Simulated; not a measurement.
Geometry optimisation, DFT PBE, scalar-relativistic, plane waves, PAW.

Input:

```yaml
crystal:
  lattice:
    - [0.0, 5.43096, 5.43096]
    - [5.43096, 0.0, 5.43096]
    - [5.43096, 5.43096, 0.0]
  atoms:
    - { symbol: Si, position: [0.0, 0.0, 0.0] }
    - { symbol: Si, position: [0.125, 0.125, 0.125] }
    - { symbol: Si, position: [0.0, 0.0, 0.5] }
    - { symbol: Si, position: [0.125, 0.125, 0.625] }
    - { symbol: Si, position: [0.0, 0.5, 0.0] }
    - { symbol: Si, position: [0.125, 0.625, 0.125] }
    - { symbol: Si, position: [0.0, 0.5, 0.5] }
    - { symbol: Si, position: [0.125, 0.625, 0.625] }
    - { symbol: Si, position: [0.5, 0.0, 0.0] }
    - { symbol: Si, position: [0.625, 0.125, 0.125] }
    - { symbol: Si, position: [0.5, 0.0, 0.5] }
    - { symbol: Si, position: [0.625, 0.125, 0.625] }
    - { symbol: Si, position: [0.5, 0.5, 0.0] }
    - { symbol: Si, position: [0.625, 0.625, 0.125] }
    - { symbol: Si, position: [0.5, 0.5, 0.5] }
    - { symbol: Si, position: [0.625, 0.625, 0.625] }
    - { symbol: F, position: [0.86063502, 0.38050155, 0.87552022] }
total_charge: -1
basis:
  ecutwfc: 420.0
kpoints:
  mp_grid: { grid: [2, 2, 2] }
hamiltonian:
  xc: pbe
scf:
  occupations: { method: gaussian, width: 0.05 }
  lower_state_search: "off"
relax:
  f_tol: 0.03
  max_steps: 60
  adjacent_minimum: "off"
output:
  write_density: true
  write_potential: true
  elf: true
  volumetric_format: npy
```

Run as:

```bash
$ dft run input.yaml --threads 1 --pin off --max-ram 3072MiB --backend cpu --events-out ev --progress --plain --runs-dir out
```

Question: Where does it end, and by what steps?

Answer: It converged. Limits of this set-up: charged cell in a uniform background, uncorrected. After 3 steps the energy has fallen by 0.033 eV; F17 moved furthest, 0.09 Å.

```json
{"step": "0", "energy less start (eV)": "0.0000", "largest force component (eV/Å)": "0.270", "accepted": "yes"}
{"step": "1", "energy less start (eV)": "-0.0288", "largest force component (eV/Å)": "0.084", "accepted": "yes"}
{"step": "2", "energy less start (eV)": "-0.0316", "largest force component (eV/Å)": "0.040", "accepted": "yes"}
{"step": "3", "energy less start (eV)": "-0.0333", "largest force component (eV/Å)": "0.003", "accepted": "yes"}
```

```xyz
17
Lattice="0.0000 5.4310 5.4310 5.4310 0.0000 5.4310 5.4310 5.4310 0.0000" Properties=species:S:1:pos:R:3
Si -0.002 0.000 -0.007
Si 1.360 1.363 1.355
Si 2.706 2.722 0.008
Si 4.065 4.068 1.354
Si 2.722 0.000 2.717
Si 4.074 1.355 4.072
Si 5.429 2.707 2.717
Si 6.791 4.068 4.080
Si 0.014 2.722 2.701
Si 1.359 4.069 4.059
Si 2.706 5.414 2.700
Si 4.076 6.784 4.070
Si 2.719 2.709 5.426
Si 4.086 4.069 6.786
Si 5.445 5.414 5.440
Si 6.790 6.773 6.786
F 6.792 9.498 6.784
```

Time of the run: 62 s on 1 CPU thread of a shared host.
